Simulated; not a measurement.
**Rb4NCl: from a guess to a relaxed structure**

Aim: relax a trial structure of Rb4NCl and see where it ends.

Program: an electronic-structure code. Level of theory: DFT PBE, scalar-relativistic, plane waves, PAW. These are calculated values, not measurements.

**1. The starting structure**

Symmetry: F-43m, No. 216, cubic system. Conventional cell: a = 9.143 Å, b = 9.143 Å, c = 9.143 Å, α = 90.00°, β = 90.00°, γ = 90.00°. Rb (site symmetry 3m) is surrounded by 6 Rb at 3.22 to 3.25 Å and 3 Cl at 3.79 Å and 3 N at 3.79 Å. N (site symmetry -43m) is surrounded by 12 Rb at 3.79 Å. Cl (site symmetry -43m) is surrounded by 12 Rb at 3.79 Å.

As a file:

```cif
data_structure
_symmetry_space_group_name_H-M 'P 1'
_symmetry_Int_Tables_number 1
_cell_length_a 6.4652
_cell_length_b 6.4652
_cell_length_c 6.4652
_cell_angle_alpha 60.000
_cell_angle_beta 60.000
_cell_angle_gamma 60.000
_cell_volume 191.09
loop_
_atom_site_label
_atom_site_type_symbol
_atom_site_fract_x
_atom_site_fract_y
_atom_site_fract_z
_atom_site_occupancy
Rb1 Rb 0.87694 0.37435 0.37435 1
Rb2 Rb 0.37435 0.37435 0.37435 1
Rb3 Rb 0.37435 0.37435 0.87694 1
Rb4 Rb 0.37435 0.87694 0.37435 1
N1 N 0.75000 0.75000 0.75000 1
Cl1 Cl 0.00000 0.00000 0.00000 1
```

A structure generator made this guess: species swapped into a database cell of TmCu4Ag (F-43m, No. 216), with N on the Tm sites, Rb on the Cu sites and Cl on the Ag sites. The dimensions are guesses.

**2. A first look at the guess**

input.yaml

```yaml
crystal:
  lattice:
    - [0.0, 4.57157339, 4.57157339]
    - [4.57157339, 0.0, 4.57157339]
    - [4.57157339, 4.57157339, 0.0]
  atoms:
    - { symbol: Rb, position: [0.87694487, 0.37435171, 0.37435171] }
    - { symbol: Rb, position: [0.37435171, 0.37435171, 0.37435171] }
    - { symbol: Rb, position: [0.37435171, 0.37435171, 0.87694487] }
    - { symbol: Rb, position: [0.37435171, 0.87694487, 0.37435171] }
    - { symbol: "N", position: [0.75, 0.75, 0.75] }
    - { symbol: Cl, position: [0.0, 0.0, 0.0] }
basis:
  ecutwfc: 420
kpoints:
  mp_grid: { grid: [4, 4, 4] }
hamiltonian:
  xc: pbe
scf:
  occupations: { method: gaussian, width: 0.1 }
  lower_state_search: "off"
output:
  forces: true
  stress: true
  eigenvalues: true
```

The run is started by

```bash
$ dft run input.yaml --threads 1 --pin off --max-ram 2048MiB --backend cpu --events-out ev --progress --plain --runs-dir out
```

Standard output, shortened:

```text
[...]
SCF converged after 7 iterations
Free energy (F): -14528.534107 eV
[...]
E sigma→0 (E₀):  -14528.509152 eV
Entropy (-TS):   -0.049911 eV (-8.318 meV/atom)
Fermi energy:    6.325835 eV
[...]
--- Forces (eV/Å), atoms counted from 1 ---
  atom   1  Rb     0.07076166    -0.07076166    -0.07076166
  atom   2  Rb     0.07076166     0.07076166     0.07076166
  atom   3  Rb    -0.07076166    -0.07076166     0.07076166
  atom   4  Rb    -0.07076166     0.07076166    -0.07076166
  atom   5  N     -0.00000000    -0.00000000    -0.00000000
  atom   6  Cl    -0.00000000     0.00000000     0.00000000
[...]
--- Stress (GPa, compression-positive) ---
        2.342487       0.000000      -0.000000
       -0.000000       2.342487       0.000000
       -0.000000       0.000000       2.342487
  P = ⅓ Tr σ = 2.3425 GPa (23.425 kbar)
--- Band table (eV; the first three rows and the last of 8) ---
[...]
```

Wall time 3.5 s (1 thread of Intel Xeon Platinum 8223CL at 3.00GHz (Skylake/Cascade Lake), shared host); peak memory 0.4 GiB.

From the probe: pressure 2.3 GPa, largest force 0.12 eV/Å, gap on this mesh none (metal). The coarse relaxation is skipped.

**3. Spin check on a coarse mesh**

input.yaml, as its differences from that of step 2:

```diff
@@ -10,3 +10,3 @@
     - { symbol: Rb, position: [0.37435171, 0.87694487, 0.37435171] }
-    - { symbol: "N", position: [0.75, 0.75, 0.75] }
+    - { symbol: "N", position: [0.75, 0.75, 0.75], spin: 1.0 }
     - { symbol: Cl, position: [0.0, 0.0, 0.0] }
@@ -25 +25,4 @@
   eigenvalues: true
+  populations: true
+magnetization:
+  spin_polarized: true
```

The run is started by

```bash
$ dft run input.yaml --threads 1 --pin off --max-ram 2048MiB --backend cpu --events-out ev --progress --plain --runs-dir out
```

Standard output, shortened:

```text
[...]
SCF converged after 21 iterations
Magnetization: 0.5836 μB (24.2918 up, 23.7082 down)
Absolute magnetization: 1.0066 μB (∫|ρ↑−ρ↓|, with the PAW one-centre terms)
Spin contamination: 0.0900 ħ² per cell (⟨S²⟩ above its minimum at these occupations)
[...]
       -0.000000       0.000000       2.555995
  P = ⅓ Tr σ = 2.5560 GPa (25.560 kbar)
--- Band table (eV; the first three rows and the last of 16) ---
[...]
--- Löwdin populations: 6 sites ---
  site symbol       q [e]    m [muB]
     0     Rb      8.3299    -0.0446
     1     Rb      8.3299    -0.0446
     2     Rb      8.3299    -0.0446
     3     Rb      8.3299    -0.0446
     4      N      6.0969     0.8466
     5     Cl      7.6825    -0.0043
  spilling = 0.018767 (of n_electrons = 48.000000)
```

It took 15 s on 1 thread of Intel Xeon Platinum 8223CL at 3.00GHz (Skylake/Cascade Lake), shared host; peak memory 0.44 GiB.

By site:

| atom | moment in the atom's sphere (μB) | Löwdin electrons |
| --- | --- | --- |
| Rb1 | -0.02 | 8.33 |
| Rb2 | -0.02 | 8.33 |
| Rb3 | -0.02 | 8.33 |
| Rb4 | -0.02 | 8.33 |
| N5 | 0.78 | 6.10 |
| Cl6 | 0.00 | 7.68 |

The Löwdin counts miss 0.90 of the 48 electrons, which the atomic orbitals do not span, so they are no charges.

The same cell is solved with trial moments on N. The largest site moment that stays is 0.78 μB and the cell's total 0.58 μB. The workflow keeps spin only above 0.25 μB on a site, so spin is kept from here on.

(Continued in part 2 of 4.)
